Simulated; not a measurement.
# ZrGe+ (sextet): PBE, r2SCAN, PBE0, B3LYP, wB97M-V, B2PLYP, RPA-PBE over vertical gaps between states, def2-SVP

Aim: run ZrGe+ (sextet) with these functionals over vertical gaps between states, and hold them against the top wave-function level at the same points.

The runs use an electronic-structure code, Gaussian basis; def2-SVP, all electrons in the functionals, frozen cores in the correlation of double hybrids and RPA.

The runs, in order: PBE, r2SCAN, PBE0, B3LYP, wB97M-V, B2PLYP, RPA-PBE, at charge 1, sextet; charge 1, quartet; charge 1, octet.

10 further runs of the same task are left out: 7 for a known fault of the program, 3 set aside as unsound or not needed.

### 1 The geometry

The geometry is a PBE0/def2-TZVP stationary point (not a proven minimum). No spin-orbit coupling is included. Elements past krypton take def2 core potentials. The filled d shell of Ge may be among the frozen orbitals whatever the setting's name suggests; the logs give the count.

2 atoms, charge 1, spin multiplicity 6.

Atoms are counted from 1 here; the program's logs count them from 0.

Bond lengths: Zr1–Ge2 2.577 Å.

No dispersion term is added; wB97M-V holds VV10 nonlocal correlation. B3LYP takes the VWN-RPA correlation.

The geometry shown and the zero of energy belong to the point charge 1, sextet. The yardstick, UCCSD(T), and other wave-function levels (R restricted, U unrestricted, valence and pair active spaces) come from earlier runs.

### 2 PBE, charge 1, sextet

File in.yaml:

```yaml
crystal:
  periodic: [false, false, false]
  atoms:
    - {symbol: Zr, position_ang: [0.000000, 0.000000, 0.000000]}
    - {symbol: Ge, position_ang: [0.000000, 0.000000, 2.577000]}
basis:
  gaussian: {orbitals: def2-SVP}
total_charge: 1
magnetization: {spin_polarized: true, initial_magnetization: 5}
hamiltonian: {xc: {name: PBE}}
output: {orbitals: {seedname: orbitals}}
```

Command:

```bash
dft run in.yaml --threads 1 --pin off --events-out ev --progress --plain --max-ram 4096MiB --backend cpu
```

Standard output:

```text
Functional definition: PBE
  name "PBE"
  cite "Perdew, Burke & Ernzerhof, Phys. Rev. Lett. 77, 3865 (1996) doi:10.1103/PhysRevLett.77.3865"
  parent pbe
  parameter kappa = 0.804
  parameter beta = 0.06672455060314922
  exchange = pbe_x(kappa = kappa, mu = beta*pi^2/3)
  correlation = pbe_c(beta = beta)
629 factors; their error is unknown
mean field evaluation 1: about -57767.1139 eV, gradient 2.5e1 eV
mean field evaluation 2: about -57747.9038 eV, gradient 4.7e1 eV
mean field evaluation 4: about -57771.3320 eV, gradient 1.1e1 eV
mean field evaluation 8: about -57772.3620 eV, gradient 9.2e-2 eV
mean field evaluation 16: about -57772.3620 eV, gradient 8.9e-6 eV
mean field evaluation 32: about -57771.2949 eV, gradient 8.9e-1 eV
mean field evaluation 64: about -57771.3612 eV, gradient 8.7e-1 eV
mean field evaluation 96: about -57771.2449 eV, gradient 3.9e-1 eV
mean field -57772.36204448 eV, -2123.0951456211 hartree, gradient 5.1e-6 eV, S^2 8.751047; 10 other end points of the search recorded, 0 dependent functions left out
reference -57772.36209107 eV, -2123.0951473332 hartree; 24, 19 occupied and 39, 44 virtual orbitals, 629 factors
Total energy: -57772.36209107 eV, -2123.0951473332 hartree
```

Wall time 13 s (1 thread of AMD EPYC 7R13, shared host).

From the report: ⟨S²⟩ of the determinant 8.751 (pure sextet: 8.75).

### 3 PBE, charge 1, quartet

in.yaml: that of step 2 with these lines changed.

```diff
@@ -8,3 +8,3 @@
 total_charge: 1
-magnetization: {spin_polarized: true, initial_magnetization: 5}
+magnetization: {spin_polarized: true, initial_magnetization: 3}
 hamiltonian: {xc: {name: PBE}}
```

Same command.

Standard output, cut to the lines that bear on the results:

```text
Functional definition: PBE
  name "PBE"
  cite "Perdew, Burke & Ernzerhof, Phys. Rev. Lett. 77, 3865 (1996) doi:10.1103/PhysRevLett.77.3865"
  parent pbe
[...]
629 factors; their error is unknown
[...]
mean field -57772.47664596 eV, -2123.0993571479 hartree, gradient 3.6e-6 eV, S^2 3.807165; 14 other end points of the search recorded, 0 dependent functions left out
reference -57772.47669205 eV, -2123.0993588416 hartree; 23, 20 occupied and 40, 43 virtual orbitals, 629 factors
Total energy: -57772.47669205 eV, -2123.0993588416 hartree
```

Wall time 26 s (1 thread of AMD EPYC 7R13, shared host).

From the report: ⟨S²⟩ of the determinant 3.807 (pure quartet: 3.75).

From charge 1, sextet: -0.115 eV.

### 4 PBE, charge 1, octet

in.yaml: that of step 3 with these lines changed.

```diff
@@ -8,3 +8,3 @@
 total_charge: 1
-magnetization: {spin_polarized: true, initial_magnetization: 3}
+magnetization: {spin_polarized: true, initial_magnetization: 7}
 hamiltonian: {xc: {name: PBE}}
```

Same command.

Standard output, cut to the lines that bear on the results:

```text
Functional definition: PBE
  name "PBE"
  cite "Perdew, Burke & Ernzerhof, Phys. Rev. Lett. 77, 3865 (1996) doi:10.1103/PhysRevLett.77.3865"
  parent pbe
[...]
629 factors; their error is unknown
[...]
mean field -57764.56722467 eV, -2122.8086912768 hartree, gradient 9.9e-6 eV, S^2 15.751683; 20 other end points of the search recorded, 0 dependent functions left out
reference -57764.56727015 eV, -2122.8086929479 hartree; 25, 18 occupied and 38, 45 virtual orbitals, 629 factors
Total energy: -57764.56727015 eV, -2122.8086929479 hartree
```

Wall time 19 s (1 thread of AMD EPYC 7R13, shared host).

From the report: ⟨S²⟩ of the determinant 15.752 (pure octet: 15.75).

From charge 1, sextet: +7.795 eV.

### 5 r2SCAN, charge 1, sextet

File in.yaml:

```yaml
crystal:
  periodic: [false, false, false]
  atoms:
    - {symbol: Zr, position_ang: [0.000000, 0.000000, 0.000000]}
    - {symbol: Ge, position_ang: [0.000000, 0.000000, 2.577000]}
basis:
  gaussian: {orbitals: def2-SVP}
total_charge: 1
magnetization: {spin_polarized: true, initial_magnetization: 5}
hamiltonian: {xc: {name: r2SCAN}}
```

The command is unchanged.

Standard output, cut to the lines that bear on the results:

```text
Functional definition: r2SCAN
  name "r2SCAN"
  cite "Furness, Kaplan, Ning, Perdew & Sun, J. Phys. Chem. Lett. 11, 8208 (2020) doi:10.1021/acs.jpclett.0c02405"
  cite "Furness, Kaplan, Ning, Perdew & Sun, J. Phys. Chem. Lett. 11, 9248 (2020) doi:10.1021/acs.jpclett.0c03077"
  parent r2scan
[...]
629 factors; their error is unknown
[...]
mean field -57781.13461429 eV, -2123.4175316154 hartree, gradient 1.6e-6 eV, S^2 8.753256; 11 other end points of the search recorded, 0 dependent functions left out
reference -57781.13463564 eV, -2123.4175324002 hartree; 24, 19 occupied and 39, 44 virtual orbitals, 629 factors
Total energy: -57781.13463564 eV, -2123.4175324002 hartree
```

It took 44 s on 1 thread of AMD EPYC 7R13, shared host.

From the report: ⟨S²⟩ of the determinant 8.753 (pure sextet: 8.75).

### 6 r2SCAN, charge 1, quartet

in.yaml: that of step 5 with these lines changed.

```diff
@@ -8,3 +8,3 @@
 total_charge: 1
-magnetization: {spin_polarized: true, initial_magnetization: 5}
+magnetization: {spin_polarized: true, initial_magnetization: 3}
 hamiltonian: {xc: {name: r2SCAN}}
```

Same command.

Standard output, cut to the lines that bear on the results:

```text
Functional definition: r2SCAN
  name "r2SCAN"
  cite "Furness, Kaplan, Ning, Perdew & Sun, J. Phys. Chem. Lett. 11, 8208 (2020) doi:10.1021/acs.jpclett.0c02405"
  cite "Furness, Kaplan, Ning, Perdew & Sun, J. Phys. Chem. Lett. 11, 9248 (2020) doi:10.1021/acs.jpclett.0c03077"
  parent r2scan
[...]
629 factors; their error is unknown
[...]
mean field -57781.01903366 eV, -2123.4132841057 hartree, gradient 3.1e-6 eV, S^2 3.943654; 7 other end points of the search recorded, 0 dependent functions left out
reference -57781.01905486 eV, -2123.4132848847 hartree; 23, 20 occupied and 40, 43 virtual orbitals, 629 factors
Total energy: -57781.01905486 eV, -2123.4132848847 hartree
```

Wall time 45 s (1 thread of AMD EPYC 7R13, shared host).

From the report: ⟨S²⟩ of the determinant 3.944 (pure quartet: 3.75).

From charge 1, sextet: +0.116 eV.

### 7 r2SCAN, charge 1, octet

in.yaml: that of step 6 with these lines changed.

```diff
@@ -8,3 +8,3 @@
 total_charge: 1
-magnetization: {spin_polarized: true, initial_magnetization: 3}
+magnetization: {spin_polarized: true, initial_magnetization: 7}
 hamiltonian: {xc: {name: r2SCAN}}
```

Same command.

Standard output, cut to the lines that bear on the results:

```text
Functional definition: r2SCAN
  name "r2SCAN"
  cite "Furness, Kaplan, Ning, Perdew & Sun, J. Phys. Chem. Lett. 11, 8208 (2020) doi:10.1021/acs.jpclett.0c02405"
  cite "Furness, Kaplan, Ning, Perdew & Sun, J. Phys. Chem. Lett. 11, 9248 (2020) doi:10.1021/acs.jpclett.0c03077"
  parent r2scan
[...]
629 factors; their error is unknown
[...]
mean field -57774.12921603 eV, -2123.1600879776 hartree, gradient 3.5e-6 eV, S^2 15.753863; 28 other end points of the search recorded, 0 dependent functions left out
reference -57774.12923404 eV, -2123.1600886397 hartree; 25, 18 occupied and 38, 45 virtual orbitals, 629 factors
Total energy: -57774.12923404 eV, -2123.1600886397 hartree
```

Run time: 56 s. Hardware: 1 thread of AMD EPYC 7R13, shared host.

From the report: ⟨S²⟩ of the determinant 15.754 (pure octet: 15.75).

From charge 1, sextet: +7.005 eV.

### 8 PBE0, charge 1, sextet

in.yaml: that of step 7 with these lines changed.

```diff
@@ -8,3 +8,4 @@
 total_charge: 1
-magnetization: {spin_polarized: true, initial_magnetization: 7}
-hamiltonian: {xc: {name: r2SCAN}}
+magnetization: {spin_polarized: true, initial_magnetization: 5}
+hamiltonian: {xc: {name: PBE0}}
+output: {orbitals: {seedname: orbitals}}
```

Launched as before.

Standard output, cut to the lines that bear on the results:

```text
Functional definition: PBE0
  name "PBE0"
  cite "Adamo & Barone, J. Chem. Phys. 110, 6158 (1999) doi:10.1063/1.478522"
  cite "Perdew, Burke & Ernzerhof, Phys. Rev. Lett. 77, 3865 (1996) doi:10.1103/PhysRevLett.77.3865"
  parent pbe
[...]
643 factors; integrals over basis functions are off by at most 4.8e-4 eV
[...]
mean field -57773.17462384 eV, -2123.1250073619 hartree, gradient 6.7e-6 eV, S^2 8.752088; 3 other end points of the search recorded, 0 dependent functions left out
reference -57773.17466096 eV, -2123.1250087261 hartree; 24, 19 occupied and 39, 44 virtual orbitals, 643 factors
Total energy: -57773.17466096 eV, -2123.1250087261 hartree
```

Wall time 3.5 s (1 thread of AMD EPYC 7R13, shared host).

From the report: ⟨S²⟩ of the determinant 8.752 (pure sextet: 8.75).

### 9 PBE0, charge 1, quartet

in.yaml: that of step 8 with these lines changed.

```diff
@@ -8,3 +8,3 @@
 total_charge: 1
-magnetization: {spin_polarized: true, initial_magnetization: 5}
+magnetization: {spin_polarized: true, initial_magnetization: 3}
 hamiltonian: {xc: {name: PBE0}}
```

Launched as before.

Standard output, cut to the lines that bear on the results:

```text
Functional definition: PBE0
  name "PBE0"
  cite "Adamo & Barone, J. Chem. Phys. 110, 6158 (1999) doi:10.1063/1.478522"
  cite "Perdew, Burke & Ernzerhof, Phys. Rev. Lett. 77, 3865 (1996) doi:10.1103/PhysRevLett.77.3865"
  parent pbe
[...]
643 factors; integrals over basis functions are off by at most 4.8e-4 eV
[...]
mean field -57773.14783918 eV, -2123.1240230437 hartree, gradient 1.2e-5 eV, S^2 3.788618; 2 other end points of the search recorded, 0 dependent functions left out
reference -57773.14787539 eV, -2123.1240243744 hartree; 23, 20 occupied and 40, 43 virtual orbitals, 643 factors
Total energy: -57773.14787539 eV, -2123.1240243744 hartree
```

Wall time 6.5 s (1 thread of AMD EPYC 7R13, shared host).

From the report: ⟨S²⟩ of the determinant 3.789 (pure quartet: 3.75).

From charge 1, sextet: +0.027 eV.

### 10 PBE0, charge 1, octet

in.yaml: that of step 9 with these lines changed.

```diff
@@ -8,3 +8,3 @@
 total_charge: 1
-magnetization: {spin_polarized: true, initial_magnetization: 3}
+magnetization: {spin_polarized: true, initial_magnetization: 7}
 hamiltonian: {xc: {name: PBE0}}
```

Same command.

Standard output, cut to the lines that bear on the results:

```text
Functional definition: PBE0
  name "PBE0"
  cite "Adamo & Barone, J. Chem. Phys. 110, 6158 (1999) doi:10.1063/1.478522"
  cite "Perdew, Burke & Ernzerhof, Phys. Rev. Lett. 77, 3865 (1996) doi:10.1103/PhysRevLett.77.3865"
  parent pbe
[...]
643 factors; integrals over basis functions are off by at most 4.8e-4 eV
[...]
mean field -57765.92571138 eV, -2122.8586147425 hartree, gradient 5.0e-6 eV, S^2 15.752310; 8 other end points of the search recorded, 0 dependent functions left out
reference -57765.92574576 eV, -2122.8586160061 hartree; 25, 18 occupied and 38, 45 virtual orbitals, 643 factors
Total energy: -57765.92574576 eV, -2122.8586160061 hartree
```

It took 10 s on 1 thread of AMD EPYC 7R13, shared host.

From the report: ⟨S²⟩ of the determinant 15.752 (pure octet: 15.75).

From charge 1, sextet: +7.249 eV.

### 11 B3LYP, charge 1, sextet

File in.yaml:

```yaml
crystal:
  periodic: [false, false, false]
  atoms:
    - {symbol: Zr, position_ang: [0.000000, 0.000000, 0.000000]}
    - {symbol: Ge, position_ang: [0.000000, 0.000000, 2.577000]}
basis:
  gaussian: {orbitals: def2-SVP}
total_charge: 1
magnetization: {spin_polarized: true, initial_magnetization: 5}
hamiltonian: {xc: {name: B3LYP}}
```

The command is unchanged.

Standard output, cut to the lines that bear on the results:

```text
Functional definition: B3LYP
  name "B3LYP"
  cite "Stephens, Devlin, Chabalowski & Frisch, J. Phys. Chem. 98, 11623 (1994) doi:10.1021/j100096a001"
  cite "Becke, Phys. Rev. A 38, 3098 (1988) doi:10.1103/PhysRevA.38.3098"
  cite "Lee, Yang & Parr, Phys. Rev. B 37, 785 (1988) doi:10.1103/PhysRevB.37.785"
  cite "Vosko, Wilk & Nusair, Can. J. Phys. 58, 1200 (1980) doi:10.1139/p80-159"
[...]
643 factors; integrals over basis functions are off by at most 4.8e-4 eV
[...]
mean field -57782.05417294 eV, -2123.4513247725 hartree, gradient 3.0e-5 eV, S^2 8.751185; 4 other end points of the search recorded, 0 dependent functions left out
reference -57782.05437434 eV, -2123.4513321739 hartree; 24, 19 occupied and 39, 44 virtual orbitals, 643 factors
Total energy: -57782.05437434 eV, -2123.4513321739 hartree
```

Wall time 3.7 s (1 thread of AMD EPYC 7R13, shared host).

From the report: ⟨S²⟩ of the determinant 8.751 (pure sextet: 8.75).

### 12 B3LYP, charge 1, quartet

in.yaml: that of step 11 with these lines changed.

```diff
@@ -8,3 +8,3 @@
 total_charge: 1
-magnetization: {spin_polarized: true, initial_magnetization: 5}
+magnetization: {spin_polarized: true, initial_magnetization: 3}
 hamiltonian: {xc: {name: B3LYP}}
```

The command is unchanged.

Standard output, cut to the lines that bear on the results:

```text
Functional definition: B3LYP
  name "B3LYP"
  cite "Stephens, Devlin, Chabalowski & Frisch, J. Phys. Chem. 98, 11623 (1994) doi:10.1021/j100096a001"
  cite "Becke, Phys. Rev. A 38, 3098 (1988) doi:10.1103/PhysRevA.38.3098"
  cite "Lee, Yang & Parr, Phys. Rev. B 37, 785 (1988) doi:10.1103/PhysRevB.37.785"
  cite "Vosko, Wilk & Nusair, Can. J. Phys. 58, 1200 (1980) doi:10.1139/p80-159"
[...]
643 factors; integrals over basis functions are off by at most 4.8e-4 eV
[...]
mean field -57782.23668921 eV, -2123.4580321218 hartree, gradient 1.3e-5 eV, S^2 3.760314; 8 other end points of the search recorded, 0 dependent functions left out
reference -57782.23689194 eV, -2123.4580395718 hartree; 23, 20 occupied and 40, 43 virtual orbitals, 643 factors
Total energy: -57782.23689194 eV, -2123.4580395718 hartree
```

It took 12 s on 1 thread of AMD EPYC 7R13, shared host.

From the report: ⟨S²⟩ of the determinant 3.760 (pure quartet: 3.75).

From charge 1, sextet: -0.183 eV.

### 13 B3LYP, charge 1, octet

in.yaml: that of step 12 with these lines changed.

```diff
@@ -8,3 +8,3 @@
 total_charge: 1
-magnetization: {spin_polarized: true, initial_magnetization: 3}
+magnetization: {spin_polarized: true, initial_magnetization: 7}
 hamiltonian: {xc: {name: B3LYP}}
```

Same command.

Standard output, cut to the lines that bear on the results:

```text
Functional definition: B3LYP
  name "B3LYP"
  cite "Stephens, Devlin, Chabalowski & Frisch, J. Phys. Chem. 98, 11623 (1994) doi:10.1021/j100096a001"
  cite "Becke, Phys. Rev. A 38, 3098 (1988) doi:10.1103/PhysRevA.38.3098"
  cite "Lee, Yang & Parr, Phys. Rev. B 37, 785 (1988) doi:10.1103/PhysRevB.37.785"
  cite "Vosko, Wilk & Nusair, Can. J. Phys. 58, 1200 (1980) doi:10.1139/p80-159"
[...]
643 factors; integrals over basis functions are off by at most 4.8e-4 eV
[...]
mean field -57774.24331295 eV, -2123.1642809624 hartree, gradient 7.9e-6 eV, S^2 15.751452; 9 other end points of the search recorded, 0 dependent functions left out
reference -57774.24352662 eV, -2123.1642888145 hartree; 25, 18 occupied and 38, 45 virtual orbitals, 643 factors
Total energy: -57774.24352662 eV, -2123.1642888145 hartree
```

It took 9.5 s on 1 thread of AMD EPYC 7R13, shared host.

From the report: ⟨S²⟩ of the determinant 15.751 (pure octet: 15.75).

From charge 1, sextet: +7.811 eV.

### 14 wB97M-V, charge 1, sextet

in.yaml: that of step 13 with these lines changed.

```diff
@@ -8,3 +8,4 @@
 total_charge: 1
-magnetization: {spin_polarized: true, initial_magnetization: 7}
-hamiltonian: {xc: {name: B3LYP}}
+magnetization: {spin_polarized: true, initial_magnetization: 5}
+hamiltonian: {xc: {name: wB97M-V}}
+output: {orbitals: {seedname: orbitals}}
```

Same command.

Standard output, cut to the lines that bear on the results:

```text
Functional definition: wB97M-V
  name "wB97M-V"
  cite "Mardirossian & Head-Gordon, J. Chem. Phys. 144, 214110 (2016) doi:10.1063/1.4952647"
  cite "Becke, J. Chem. Phys. 107, 8554 (1997) doi:10.1063/1.475007"
  cite "Vydrov & Van Voorhis, J. Chem. Phys. 133, 244103 (2010) doi:10.1063/1.3521275"
  # Of w^i u^j: cxij and so on, Table III.
[...]
  gx(w, u) = 1 - cx + cx01*u + cx10*w
  gss(w, u) = css00 + css04*u^4 + css10*w + css20*w^2 + css43*w^4*u^3
  gos(w, u) = cos00 + cos10*w + (cos20 + cos21*u)*w^2 + (cos60 + cos61*u)*w^6
[...]
      + integral(e_c_pw_mod_opposite_spin*gos(b97_w_opposite, b97_u_opposite)) + vv10(b, c)
643 factors; integrals over basis functions are off by at most 4.8e-4 eV
168 factors; integrals over basis functions are off by at most 5.8e-5 eV
[...]
mean field -57774.98756605 eV, -2123.1916317594 hartree, gradient 6.5e-6 eV, S^2 8.752563; 4 other end points of the search recorded, 0 dependent functions left out
reference -57774.98761353 eV, -2123.1916335040 hartree; 24, 19 occupied and 39, 44 virtual orbitals, 643 factors
Total energy: -57774.98761353 eV, -2123.1916335040 hartree
```

Wall time 19 s (1 thread of AMD EPYC 7R13, shared host); peak memory 0.37 GiB.

From the report: ⟨S²⟩ of the determinant 8.753 (pure sextet: 8.75).

### 15 wB97M-V, charge 1, quartet

in.yaml: that of step 14 with these lines changed.

```diff
@@ -8,3 +8,3 @@
 total_charge: 1
-magnetization: {spin_polarized: true, initial_magnetization: 5}
+magnetization: {spin_polarized: true, initial_magnetization: 3}
 hamiltonian: {xc: {name: wB97M-V}}
```

Launched as before.

Standard output, cut to the lines that bear on the results:

```text
Functional definition: wB97M-V
  name "wB97M-V"
  cite "Mardirossian & Head-Gordon, J. Chem. Phys. 144, 214110 (2016) doi:10.1063/1.4952647"
  cite "Becke, J. Chem. Phys. 107, 8554 (1997) doi:10.1063/1.475007"
  cite "Vydrov & Van Voorhis, J. Chem. Phys. 133, 244103 (2010) doi:10.1063/1.3521275"
  # Of w^i u^j: cxij and so on, Table III.
[...]
  gx(w, u) = 1 - cx + cx01*u + cx10*w
  gss(w, u) = css00 + css04*u^4 + css10*w + css20*w^2 + css43*w^4*u^3
  gos(w, u) = cos00 + cos10*w + (cos20 + cos21*u)*w^2 + (cos60 + cos61*u)*w^6
[...]
      + integral(e_c_pw_mod_opposite_spin*gos(b97_w_opposite, b97_u_opposite)) + vv10(b, c)
643 factors; integrals over basis functions are off by at most 4.8e-4 eV
168 factors; integrals over basis functions are off by at most 5.8e-5 eV
[...]
mean field -57775.04440787 eV, -2123.1937206574 hartree, gradient 1.2e-5 eV, S^2 3.763705; 4 other end points of the search recorded, 0 dependent functions left out
reference -57775.04445793 eV, -2123.1937224972 hartree; 23, 20 occupied and 40, 43 virtual orbitals, 643 factors
Total energy: -57775.04445793 eV, -2123.1937224972 hartree
```

It took 25 s on 1 thread of AMD EPYC 7R13, shared host; peak memory 0.37 GiB.

From the report: ⟨S²⟩ of the determinant 3.764 (pure quartet: 3.75).

From charge 1, sextet: -0.057 eV.

### 16 wB97M-V, charge 1, octet

in.yaml: that of step 15 with these lines changed.

```diff
@@ -8,3 +8,3 @@
 total_charge: 1
-magnetization: {spin_polarized: true, initial_magnetization: 3}
+magnetization: {spin_polarized: true, initial_magnetization: 7}
 hamiltonian: {xc: {name: wB97M-V}}
```

Launched as before.

Standard output, cut to the lines that bear on the results:

```text
Functional definition: wB97M-V
  name "wB97M-V"
  cite "Mardirossian & Head-Gordon, J. Chem. Phys. 144, 214110 (2016) doi:10.1063/1.4952647"
  cite "Becke, J. Chem. Phys. 107, 8554 (1997) doi:10.1063/1.475007"
  cite "Vydrov & Van Voorhis, J. Chem. Phys. 133, 244103 (2010) doi:10.1063/1.3521275"
  # Of w^i u^j: cxij and so on, Table III.
[...]
  gx(w, u) = 1 - cx + cx01*u + cx10*w
  gss(w, u) = css00 + css04*u^4 + css10*w + css20*w^2 + css43*w^4*u^3
  gos(w, u) = cos00 + cos10*w + (cos20 + cos21*u)*w^2 + (cos60 + cos61*u)*w^6
[...]
      + integral(e_c_pw_mod_opposite_spin*gos(b97_w_opposite, b97_u_opposite)) + vv10(b, c)
643 factors; integrals over basis functions are off by at most 4.8e-4 eV
168 factors; integrals over basis functions are off by at most 5.8e-5 eV
[...]
mean field -57767.72288195 eV, -2122.9246595426 hartree, gradient 7.5e-6 eV, S^2 15.752215; 7 other end points of the search recorded, 0 dependent functions left out
reference -57767.72292448 eV, -2122.9246611058 hartree; 25, 18 occupied and 38, 45 virtual orbitals, 643 factors
Total energy: -57767.72292448 eV, -2122.9246611058 hartree
```

It took 34 s on 1 thread of AMD EPYC 7R13, shared host; peak memory 0.38 GiB.

From the report: ⟨S²⟩ of the determinant 15.752 (pure octet: 15.75).

From charge 1, sextet: +7.265 eV.

(Part 1 of 2 ends here.)
